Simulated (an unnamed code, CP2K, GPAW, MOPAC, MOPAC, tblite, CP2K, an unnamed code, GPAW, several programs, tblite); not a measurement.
**AlGa3N4 from cheap methods to r2SCAN**

Aim: run AlGa3N4 through methods of unlike cost and see what each gets.

Method: no spin polarisation, static lattice; gaps from single points on the cell relaxed beforehand with r²SCAN, in MOPAC, tblite, CP2K, the unnamed code, GPAW (versions at each run).

1 further run of the same task is left out (it didn't finish).

## (1) The system as given

Symmetry: P-43m, No. 215, cubic system. Conventional cell: a = 4.465 Å, b = 4.465 Å, c = 4.465 Å, α = 90.00°, β = 90.00°, γ = 90.00°. Al (site symmetry -43m) has 4 N at 1.89 Å in its first shell of neighbours. Ga (site symmetry -42m) has 4 N at 1.95 Å in its first shell of neighbours. N (site symmetry 3m) has 1 Al at 1.89 Å and 3 Ga at 1.95 Å in its first shell of neighbours.

Structure file:

```
Al Ga N
1.0
     4.46546    0.00000    0.00000
     0.00000    4.46546    0.00000
     0.00000    0.00000    4.46546
Al Ga N
1 3 4
Direct
  0.00000 0.00000 0.00000
  0.50000 0.50000 0.00000
  0.50000 0.00000 0.50000
  0.00000 0.50000 0.50000
  0.75534 0.75534 0.24466
  0.75534 0.24466 0.75534
  0.24466 0.75534 0.75534
  0.24466 0.24466 0.24466
```

The structure type (database structure) is imposed and need not be the compound's stable one.

## (2) PM6 (semi-empirical, MOPAC 23.2.5)

The gap of PM6 and PM7 is a difference of Hartree-Fock-like orbital energies, with no screening; it often comes out too large, and it hangs on the parameters.

run.mop reads:

```
PM6 1SCF GRADIENTS AUX(PRECISION=6) THREADS=1
crystal as a cluster of 2x2x2 conventional cells

Al 0.000000 1 0.000000 1 0.000000 1
Ga 2.232732 1 2.232732 1 0.000000 1
Ga 2.232732 1 0.000000 1 2.232732 1
Ga 0.000000 1 2.232732 1 2.232732 1
N 3.372948 1 3.372948 1 1.092517 1
N 3.372948 1 1.092517 1 3.372948 1
N 1.092517 1 3.372948 1 3.372948 1
N 1.092517 1 1.092517 1 1.092517 1
Al 0.000000 1 0.000000 1 4.465465 1
Ga 2.232732 1 2.232732 1 4.465465 1
Ga 2.232732 1 0.000000 1 6.698197 1
Ga 0.000000 1 2.232732 1 6.698197 1
N 3.372948 1 3.372948 1 5.557981 1
N 3.372948 1 1.092517 1 7.838413 1
N 1.092517 1 3.372948 1 7.838413 1
N 1.092517 1 1.092517 1 5.557981 1
Al 0.000000 1 4.465465 1 0.000000 1
Ga 2.232732 1 6.698197 1 0.000000 1
Ga 2.232732 1 4.465465 1 2.232732 1
Ga 0.000000 1 6.698197 1 2.232732 1
N 3.372948 1 7.838413 1 1.092517 1
N 3.372948 1 5.557981 1 3.372948 1
N 1.092517 1 7.838413 1 3.372948 1
N 1.092517 1 5.557981 1 1.092517 1
Al 0.000000 1 4.465465 1 4.465465 1
Ga 2.232732 1 6.698197 1 4.465465 1
Ga 2.232732 1 4.465465 1 6.698197 1
Ga 0.000000 1 6.698197 1 6.698197 1
N 3.372948 1 7.838413 1 5.557981 1
N 3.372948 1 5.557981 1 7.838413 1
N 1.092517 1 7.838413 1 7.838413 1
N 1.092517 1 5.557981 1 5.557981 1
Al 4.465465 1 0.000000 1 0.000000 1
Ga 6.698197 1 2.232732 1 0.000000 1
Ga 6.698197 1 0.000000 1 2.232732 1
Ga 4.465465 1 2.232732 1 2.232732 1
N 7.838413 1 3.372948 1 1.092517 1
N 7.838413 1 1.092517 1 3.372948 1
N 5.557981 1 3.372948 1 3.372948 1
N 5.557981 1 1.092517 1 1.092517 1
Al 4.465465 1 0.000000 1 4.465465 1
Ga 6.698197 1 2.232732 1 4.465465 1
Ga 6.698197 1 0.000000 1 6.698197 1
Ga 4.465465 1 2.232732 1 6.698197 1
N 7.838413 1 3.372948 1 5.557981 1
N 7.838413 1 1.092517 1 7.838413 1
N 5.557981 1 3.372948 1 7.838413 1
N 5.557981 1 1.092517 1 5.557981 1
Al 4.465465 1 4.465465 1 0.000000 1
Ga 6.698197 1 6.698197 1 0.000000 1
Ga 6.698197 1 4.465465 1 2.232732 1
Ga 4.465465 1 6.698197 1 2.232732 1
N 7.838413 1 7.838413 1 1.092517 1
N 7.838413 1 5.557981 1 3.372948 1
N 5.557981 1 7.838413 1 3.372948 1
N 5.557981 1 5.557981 1 1.092517 1
Al 4.465465 1 4.465465 1 4.465465 1
Ga 6.698197 1 6.698197 1 4.465465 1
Ga 6.698197 1 4.465465 1 6.698197 1
Ga 4.465465 1 6.698197 1 6.698197 1
N 7.838413 1 7.838413 1 5.557981 1
N 7.838413 1 5.557981 1 7.838413 1
N 5.557981 1 7.838413 1 7.838413 1
N 5.557981 1 5.557981 1 5.557981 1
Tv 8.930929 1 0.000000 1 0.000000 1
Tv 0.000000 1 8.930929 1 0.000000 1
Tv 0.000000 1 0.000000 1 8.930929 1
```

On the command line:

```console
$ mopac run.mop
```

Standard output, shortened:

```text
[...]
           Empirical Formula: N32 Al8 Ga24  =    64 atoms
[...]
     SCF FIELD WAS ACHIEVED
[...]
                                                       MOPAC v23.2.5 Linux
          FINAL HEAT OF FORMATION =       -473.55673 KCAL/MOL =   -1981.36137 KJ/MOL
          H.o.F. per unit cell    =        -59.19459 KCAL, for 8 unit cells, unit cell = N4 Al1 Ga3
          GRADIENT NORM           =        301.71873          =       37.71484 PER ATOM
          IONIZATION POTENTIAL    =          7.318879 EV
          HOMO LUMO ENERGIES (EV) =         -7.319 -1.353
          NO. OF FILLED LEVELS    =        128
          MOLECULAR WEIGHT        =       2337.7067         POINT GROUP:  C3v
          VOLUME OF UNIT CELL     =        712.344 CUBIC ANGSTROMS
          DENSITY                 =          5.449 GRAMS/CC
                              A   =          8.931 ANGSTROMS
                              B   =          8.931 ANGSTROMS
                              C   =          8.931 ANGSTROMS
[...]
                             CARTESIAN COORDINATES
   1   Al        0.000000000     0.000000000     0.000000000
   2   Ga        2.232732000     2.232732000     0.000000000
   3   Ga        2.232732000     0.000000000     2.232732000
   4   Ga        0.000000000     2.232732000     2.232732000
   5    N        3.372948000     3.372948000     1.092517000
   6    N        3.372948000     1.092517000     3.372948000
   7    N        1.092517000     3.372948000     3.372948000
   8    N        1.092517000     1.092517000     1.092517000
   9   Al        0.000000000     0.000000000     4.465465000
  10   Ga        2.232732000     2.232732000     4.465465000
  11   Ga        2.232732000     0.000000000     6.698197000
  12   Ga        0.000000000     2.232732000     6.698197000
  13    N        3.372948000     3.372948000     5.557981000
[...]
              NET ATOMIC CHARGES AND DIPOLE CONTRIBUTIONS
  ATOM NO.   TYPE          CHARGE      No. of ELECS.   s-Pop       p-Pop       d-Pop
    1         Al           1.063799        1.9362     0.64778     1.15542     0.13300
    2         Ga           0.249121        2.7509     1.08461     1.66627
    3         Ga           0.249121        2.7509     1.08461     1.66627
    4         Ga           0.249121        2.7509     1.08461     1.66627
    5          N          -0.452876        5.4529     1.55870     3.89418
    6          N          -0.452876        5.4529     1.55870     3.89418
    7          N          -0.452876        5.4529     1.55870     3.89418
    8          N          -0.452751        5.4528     1.55878     3.89398
    9         Al           1.063849        1.9362     0.64779     1.15536     0.13301
   10         Ga           0.249148        2.7509     1.08462     1.66623
   11         Ga           0.249108        2.7509     1.08447     1.66643
   12         Ga           0.249108        2.7509     1.08447     1.66643
[...]
 * JOB ENDED NORMALLY *
[...]
```

Gap 5.97 eV. The 64 atoms of the cluster fold only a few k-points onto the zone centre, so gap and energy may not be converged in the cluster's size.

## (3) GFN2-xTB (tight binding, tblite 0.8.0)

run.py reads:

```python
import json
from ase import Atoms
from ase.build import make_supercell
from ase.units import Bohr, GPa, Hartree
from tblite.interface import Calculator

atoms = Atoms(['Al', 'Ga', 'Ga', 'Ga', 'N', 'N', 'N', 'N'],
              cell=[[4.46546456, 0.0, 0.0], [0.0, 4.46546456, 0.0], [0.0, 0.0, 4.46546456]],
              scaled_positions=[[0.0, 0.0, 0.0], [0.5, 0.5, 0.0], [0.5, 0.0, 0.5], [0.0, 0.5, 0.5], [0.755340909, 0.755340909, 0.244659091], [0.755340909, 0.244659091, 0.755340909], [0.244659091, 0.755340909, 0.755340909], [0.244659091, 0.244659091, 0.244659091]],
              pbc=True)
cluster = make_supercell(atoms, [[2, 0, 0], [0, 2, 0], [0, 0, 2]])
calc = Calculator('GFN2-xTB', cluster.numbers, cluster.positions / Bohr, lattice=cluster.cell[:] / Bohr, periodic=cluster.pbc)
calc.set('temperature', 0.02 / Hartree)
calc.set('max-iter', 150)
res = calc.singlepoint()
levels = res.get('orbital-energies') * Hartree
nv = round(res.get('orbital-occupations').sum() / 2)
cells = len(cluster) // len(atoms)
out = {'energy_per_cell': res.get('energy') * Hartree / cells, 'homo': levels[nv - 1], 'lumo': levels[nv],
       'stress': (-res.get('virial') * Hartree / cluster.get_volume() / GPa).tolist(), 'charges': res.get('charges')[:len(atoms)].tolist(), 'electrons': 2 * nv / cells}
json.dump(out, open('results.json', 'w'))
for key, value in out.items():
    print(key, value)
```

On the command line:

```console
$ python run.py
```

Standard output:

```text
------------------------------------------------------------
  cycle        total energy    energy error   density error
------------------------------------------------------------
      1     -124.0764204276  -1.2476091E+02   4.1513355E-01
      2     -126.9807830763  -2.9043626E+00   2.5369030E-01
      3     -129.8262701951  -2.8454871E+00   2.1197382E-01
      4     -133.6910297897  -3.8647596E+00   8.6049542E-02
      5     -133.5989201565   9.2109633E-02   4.8283526E-02
      6     -133.7226567786  -1.2373662E-01   1.9368267E-02
      7     -133.7439286516  -2.1271873E-02   8.7042875E-03
      8     -133.7381186829   5.8099687E-03   9.4300696E-03
      9     -133.7458492351  -7.7305521E-03   4.5798101E-03
     10     -133.7469275743  -1.0783393E-03   2.7027075E-03
     11     -133.7474819118  -5.5433748E-04   3.7375818E-04
     12     -133.7474904070  -8.4951687E-06   1.1234510E-04
     13     -133.7474912157  -8.0876686E-07   4.8351011E-05
     14     -133.7474913562  -1.4047365E-07   2.1041743E-05
     15     -133.7474913480   8.1848555E-09   1.2410098E-05
------------------------------------------------------------

energy_per_cell -454.9318271076697
homo -11.95297008340677
lumo -9.74699826771704
stress [[-5.3947139548641365, -1.4020698091109678e-05, -1.402069839628395e-05], [-1.4020698090821223e-05, -5.394713954863708, -1.4020698346591481e-05], [-1.4020698396619744e-05, -1.402069834644384e-05, -5.394713954864149]]
charges [0.5857204511484393, 0.24746738506475802, 0.2474673850648188, 0.24746738506479854, -0.33204620682221053, -0.33204620682204844, -0.33204620682240926, -0.3320341590835014]
electrons 32.0
```

Gap 2.21 eV; pressure -5.4 GPa. The 64 atoms of the cluster fold only a few k-points onto the zone centre, so gap and energy may not be converged in the cluster's size.

Further single points at scaled volumes (the reference cell, shape and fractional coordinates held; logs not shown):

| volume (Å³/atom) | energy (meV/atom, from the lowest) |
| --- | --- |
| 9.79 | 37.2 |
| 10.46 | 0.0 |
| 11.13 | 5.9 |
| 11.80 | 41.0 |
| 12.47 | 96.4 |

A third-order Birch-Murnaghan fit gives V₀ = 10.68 Å³ an atom and B₀ = 144 GPa, with shape and fractional coordinates held.

## (4) PBE/DZVP (small basis, CP2K 2026.2)

A small atomic basis brings errors of its own in gap and pressure, and the grid adds noise to the pressure.

run.inp reads:

```
&GLOBAL
 PROJECT run
 RUN_TYPE ENERGY_FORCE
 PRINT_LEVEL LOW
&END GLOBAL
&FORCE_EVAL
 METHOD QS
 STRESS_TENSOR ANALYTICAL
 &DFT
  BASIS_SET_FILE_NAME BASIS_MOLOPT
  POTENTIAL_FILE_NAME GTH_POTENTIALS
  &QS
   EXTRAPOLATION USE_GUESS
  &END QS
  &MGRID
   CUTOFF 500
   REL_CUTOFF 50
  &END MGRID
  &XC
   &XC_FUNCTIONAL PBE
   &END XC_FUNCTIONAL
  &END XC
  &KPOINTS
   SCHEME MONKHORST-PACK 5 5 5
   SYMMETRY F
   FULL_GRID F
  &END KPOINTS
  &SCF
   ADDED_MOS 14
   EPS_SCF 1e-6
   MAX_SCF 80
   &DIAGONALIZATION
   &END DIAGONALIZATION
   &MIXING
    METHOD BROYDEN_MIXING
    ALPHA 0.3
   &END MIXING
   &SMEAR
    METHOD FERMI_DIRAC
    ELECTRONIC_TEMPERATURE [K] 232
   &END SMEAR
   &PRINT
    &ITERATION_INFO
    &END ITERATION_INFO
   &END PRINT
  &END SCF
  &PRINT
   &BAND_STRUCTURE
    FILE_NAME bands.bs
    ADDED_MOS 6
    &KPOINT_SET
     UNITS B_VECTOR
     SPECIAL_POINT 0.00000000 0.00000000 0.00000000
     NPOINTS 0
    &END KPOINT_SET
    &KPOINT_SET
     UNITS B_VECTOR
     SPECIAL_POINT 0.00000000 0.50000000 0.00000000
     NPOINTS 0
    &END KPOINT_SET
    &KPOINT_SET
     UNITS B_VECTOR
     SPECIAL_POINT 0.50000000 0.50000000 0.00000000
     NPOINTS 0
    &END KPOINT_SET
    &KPOINT_SET
     UNITS B_VECTOR
     SPECIAL_POINT 0.50000000 0.50000000 0.50000000
     NPOINTS 0
    &END KPOINT_SET
    &KPOINT_SET
     UNITS B_VECTOR
     SPECIAL_POINT 0.25000000 0.00000000 0.00000000
     NPOINTS 0
    &END KPOINT_SET
    &KPOINT_SET
     UNITS B_VECTOR
     SPECIAL_POINT 0.00000000 0.25000000 0.00000000
     NPOINTS 0
    &END KPOINT_SET
    &KPOINT_SET
     UNITS B_VECTOR
     SPECIAL_POINT 0.00000000 0.00000000 0.25000000
     NPOINTS 0
    &END KPOINT_SET
    &KPOINT_SET
     UNITS B_VECTOR
     SPECIAL_POINT 0.25000000 0.25000000 0.00000000
     NPOINTS 0
    &END KPOINT_SET
    &KPOINT_SET
     UNITS B_VECTOR
     SPECIAL_POINT 0.25000000 0.00000000 0.25000000
     NPOINTS 0
    &END KPOINT_SET
    &KPOINT_SET
     UNITS B_VECTOR
     SPECIAL_POINT 0.00000000 0.25000000 0.25000000
     NPOINTS 0
    &END KPOINT_SET
    &KPOINT_SET
     UNITS B_VECTOR
     SPECIAL_POINT 0.25000000 0.25000000 0.25000000
     NPOINTS 0
    &END KPOINT_SET
   &END BAND_STRUCTURE
  &END PRINT
 &END DFT
 &SUBSYS
  &CELL
   A 4.46546456 0.00000000 0.00000000
   B -0.00000000 4.46546456 0.00000000
   C -0.00000000 0.00000000 4.46546456
  &END CELL
  &COORD
   SCALED
   Al -0.00000000 -0.00000000 -0.00000000
   Ga 0.50000000 0.50000000 -0.00000000
   Ga 0.50000000 -0.00000000 0.50000000
   Ga 0.00000000 0.50000000 0.50000000
   N 0.75534091 0.75534091 0.24465909
   N 0.75534091 0.24465909 0.75534091
   N 0.24465909 0.75534091 0.75534091
   N 0.24465909 0.24465909 0.24465909
  &END COORD
  &KIND Al
   BASIS_SET DZVP-MOLOPT-SR-GTH
   POTENTIAL GTH-PBE
  &END KIND
  &KIND Ga
   BASIS_SET DZVP-MOLOPT-SR-GTH
   POTENTIAL GTH-PBE
  &END KIND
  &KIND N
   BASIS_SET DZVP-MOLOPT-SR-GTH
   POTENTIAL GTH-PBE
  &END KIND
 &END SUBSYS
 &PRINT
  &STRESS_TENSOR
  &END STRESS_TENSOR
  &FORCES
  &END FORCES
 &END PRINT
&END FORCE_EVAL
```

On the command line:

```console
$ cp2k.psmp -i run.inp
```

Standard output, shortened:

```text
[...]
 CP2K| version string:                                       CP2K version 2026.2
[...]
                             - Atoms:                                          8
[...]
                             - Spherical basis functions:                    140
[...]
 Number of electrons:                                                         62
[...]
     1 NoMix/Diag. 0.30E+00     1.78621723      -266.3695617462 -2.66E+02
[...]
    12 Broy./Diag. 0.30E+00     0.00000077      -265.8305145384 -2.49E-05
  *** SCF run converged in    12 steps ***
[...]
  Overlap energy of the core charge distribution:               0.00000001729818
  Self energy of the core charge distribution:               -396.92612513192091
  Core Hamiltonian energy:                                    118.71132434387890
  Hartree energy:                                              54.30444487676422
  Exchange-correlation energy:                                -41.92015864442794
  Electronic entropic energy:                                  -0.00000000000000
  Fermi energy:                                                 0.26569416561954
  Total energy:                                              -265.83051453840756
  Total energy (extrapolated to T->0):                       -265.83051453840756
[...]
 ENERGY| Total FORCE_EVAL ( QS ) energy [hartree]           -265.830541317315465
 FORCES| Atomic forces [hartree/bohr]
 FORCES|   Atom     x               y               z               |f|
 FORCES|      1 -3.88515696E-09  2.04431212E-09 -8.08076684E-10   4.46392703E-09
 FORCES|      2  1.52665170E-08  1.60031085E-08  2.61579737E-08   3.42550085E-08
 FORCES|      3  1.67357185E-08  1.79381333E-08  2.39314169E-08   3.42720530E-08
 FORCES|      4  2.32662298E-08  1.93473789E-08  2.49558281E-08   3.92228489E-08
 FORCES|      5  2.11811717E-03  2.11810560E-03 -2.11807266E-03   3.66865417E-03
 FORCES|      6  2.11811768E-03 -2.11809895E-03  2.11808479E-03   3.66865764E-03
 FORCES|      7 -2.11810818E-03  2.11811036E-03  2.11807700E-03   3.66865424E-03
 FORCES|      8 -2.11810500E-03 -2.11809920E-03 -2.11809031E-03   3.66865365E-03
 FORCES| Sum     7.30513487E-08  7.31437203E-08  7.30614983E-08
 FORCES| Total atomic force                                       1.26587858E-07
[...]
```

Run time: 38 s. Hardware: 2 threads of Arm Neoverse V2, shared host; peak memory 0.54 GiB.

Gap 2.38 eV; pressure 7.6 GPa.

Further single points at scaled volumes (the reference cell, shape and fractional coordinates held; logs not shown):

| volume (Å³/atom) | energy (meV/atom, from the lowest) |
| --- | --- |
| 9.79 | 199.4 |
| 10.46 | 67.9 |
| 11.13 | 8.5 |
| 11.80 | 0.0 |
| 12.47 | 29.6 |

A third-order Birch-Murnaghan fit gives V₀ = 11.58 Å³ an atom and B₀ = 171 GPa, with shape and fractional coordinates held.

## (5) PBE/SZV (small basis, CP2K 2026.2)

run.inp reads:

```
&GLOBAL
 PROJECT run
 RUN_TYPE ENERGY_FORCE
 PRINT_LEVEL LOW
&END GLOBAL
&FORCE_EVAL
 METHOD QS
 STRESS_TENSOR ANALYTICAL
 &DFT
  BASIS_SET_FILE_NAME BASIS_MOLOPT
  POTENTIAL_FILE_NAME GTH_POTENTIALS
  &QS
   EXTRAPOLATION USE_GUESS
  &END QS
  &MGRID
   CUTOFF 500
   REL_CUTOFF 50
  &END MGRID
  &XC
   &XC_FUNCTIONAL PBE
   &END XC_FUNCTIONAL
  &END XC
  &KPOINTS
   SCHEME MONKHORST-PACK 5 5 5
   SYMMETRY F
   FULL_GRID F
  &END KPOINTS
  &SCF
   ADDED_MOS 14
   EPS_SCF 1e-6
   MAX_SCF 80
   &DIAGONALIZATION
   &END DIAGONALIZATION
   &MIXING
    METHOD BROYDEN_MIXING
    ALPHA 0.3
   &END MIXING
   &SMEAR
    METHOD FERMI_DIRAC
    ELECTRONIC_TEMPERATURE [K] 232
   &END SMEAR
   &PRINT
    &ITERATION_INFO
    &END ITERATION_INFO
   &END PRINT
  &END SCF
  &PRINT
   &BAND_STRUCTURE
    FILE_NAME bands.bs
    ADDED_MOS 6
    &KPOINT_SET
     UNITS B_VECTOR
     SPECIAL_POINT 0.00000000 0.00000000 0.00000000
     NPOINTS 0
    &END KPOINT_SET
    &KPOINT_SET
     UNITS B_VECTOR
     SPECIAL_POINT 0.00000000 0.50000000 0.00000000
     NPOINTS 0
    &END KPOINT_SET
    &KPOINT_SET
     UNITS B_VECTOR
     SPECIAL_POINT 0.50000000 0.50000000 0.00000000
     NPOINTS 0
    &END KPOINT_SET
    &KPOINT_SET
     UNITS B_VECTOR
     SPECIAL_POINT 0.50000000 0.50000000 0.50000000
     NPOINTS 0
    &END KPOINT_SET
    &KPOINT_SET
     UNITS B_VECTOR
     SPECIAL_POINT 0.25000000 0.00000000 0.00000000
     NPOINTS 0
    &END KPOINT_SET
    &KPOINT_SET
     UNITS B_VECTOR
     SPECIAL_POINT 0.00000000 0.25000000 0.00000000
     NPOINTS 0
    &END KPOINT_SET
    &KPOINT_SET
     UNITS B_VECTOR
     SPECIAL_POINT 0.00000000 0.00000000 0.25000000
     NPOINTS 0
    &END KPOINT_SET
    &KPOINT_SET
     UNITS B_VECTOR
     SPECIAL_POINT 0.25000000 0.25000000 0.00000000
     NPOINTS 0
    &END KPOINT_SET
    &KPOINT_SET
     UNITS B_VECTOR
     SPECIAL_POINT 0.25000000 0.00000000 0.25000000
     NPOINTS 0
    &END KPOINT_SET
    &KPOINT_SET
     UNITS B_VECTOR
     SPECIAL_POINT 0.00000000 0.25000000 0.25000000
     NPOINTS 0
    &END KPOINT_SET
    &KPOINT_SET
     UNITS B_VECTOR
     SPECIAL_POINT 0.25000000 0.25000000 0.25000000
     NPOINTS 0
    &END KPOINT_SET
   &END BAND_STRUCTURE
  &END PRINT
 &END DFT
 &SUBSYS
  &CELL
   A 4.46546456 0.00000000 0.00000000
   B -0.00000000 4.46546456 0.00000000
   C -0.00000000 0.00000000 4.46546456
  &END CELL
  &COORD
   SCALED
   Al -0.00000000 -0.00000000 -0.00000000
   Ga 0.50000000 0.50000000 -0.00000000
   Ga 0.50000000 -0.00000000 0.50000000
   Ga 0.00000000 0.50000000 0.50000000
   N 0.75534091 0.75534091 0.24465909
   N 0.75534091 0.24465909 0.75534091
   N 0.24465909 0.75534091 0.75534091
   N 0.24465909 0.24465909 0.24465909
  &END COORD
  &KIND Al
   BASIS_SET SZV-MOLOPT-SR-GTH
   POTENTIAL GTH-PBE
  &END KIND
  &KIND Ga
   BASIS_SET SZV-MOLOPT-SR-GTH
   POTENTIAL GTH-PBE
  &END KIND
  &KIND N
   BASIS_SET SZV-MOLOPT-SR-GTH
   POTENTIAL GTH-PBE
  &END KIND
 &END SUBSYS
 &PRINT
  &STRESS_TENSOR
  &END STRESS_TENSOR
  &FORCES
  &END FORCES
 &END PRINT
&END FORCE_EVAL
```

On the command line:

```console
$ cp2k.psmp -i run.inp
```

Standard output, shortened:

```text
[...]
 CP2K| version string:                                       CP2K version 2026.2
[...]
                             - Atoms:                                          8
[...]
                             - Spherical basis functions:                     47
[...]
 Number of electrons:                                                         62
[...]
     1 NoMix/Diag. 0.30E+00     1.59038603      -265.6025914529 -2.66E+02
[...]
    11 Broy./Diag. 0.30E+00     0.00000053      -265.5793824728 -2.27E-06
  *** SCF run converged in    11 steps ***
[...]
  Overlap energy of the core charge distribution:               0.00000001729818
  Self energy of the core charge distribution:               -396.92612513192091
  Core Hamiltonian energy:                                    120.55097598755684
  Hartree energy:                                              52.92136032085065
  Exchange-correlation energy:                                -42.12559366657391
  Electronic entropic energy:                                  -0.00000000000000
  Fermi energy:                                                 0.30167601588392
  Total energy:                                              -265.57938247278912
  Total energy (extrapolated to T->0):                       -265.57938247278912
[...]
 ENERGY| Total FORCE_EVAL ( QS ) energy [hartree]           -265.579382725902974
 FORCES| Atomic forces [hartree/bohr]
 FORCES|   Atom     x               y               z               |f|
 FORCES|      1 -4.64869774E-10  5.45680837E-09 -1.03796844E-10   5.47755742E-09
 FORCES|      2  1.18635406E-07  8.83610381E-08  1.16844458E-07   1.88506392E-07
 FORCES|      3  1.16340117E-07  1.35939089E-07  1.17009411E-07   2.13788823E-07
 FORCES|      4  1.16101723E-07  8.97957618E-08  1.17021258E-07   1.87714847E-07
 FORCES|      5 -3.31681956E-03 -3.31681371E-03  3.31681535E-03   5.74489419E-03
 FORCES|      6 -3.31682563E-03  3.31682908E-03 -3.31681790E-03   5.74490804E-03
 FORCES|      7  3.31681941E-03 -3.31680993E-03 -3.31681991E-03   5.74489455E-03
 FORCES|      8  3.31682546E-03  3.31682525E-03  3.31682198E-03   5.74490809E-03
 FORCES| Sum     3.50286733E-07  3.50255099E-07  3.50285618E-07
 FORCES| Total atomic force                                       6.06695512E-07
[...]
```

It took 9.2 s on 2 threads of Arm Neoverse V2, shared host; peak memory 0.31 GiB.

Gap 2.50 eV; pressure 14.3 GPa.

Further single points at scaled volumes (the reference cell, shape and fractional coordinates held; logs not shown):

| volume (Å³/atom) | energy (meV/atom, from the lowest) |
| --- | --- |
| 9.79 | 292.3 |
| 10.46 | 124.0 |
| 11.13 | 34.2 |
| 11.80 | 0.0 |
| 12.47 | 7.7 |

A third-order Birch-Murnaghan fit gives V₀ = 11.99 Å³ an atom and B₀ = 161 GPa, with shape and fractional coordinates held.

[end of part 1 of 2]
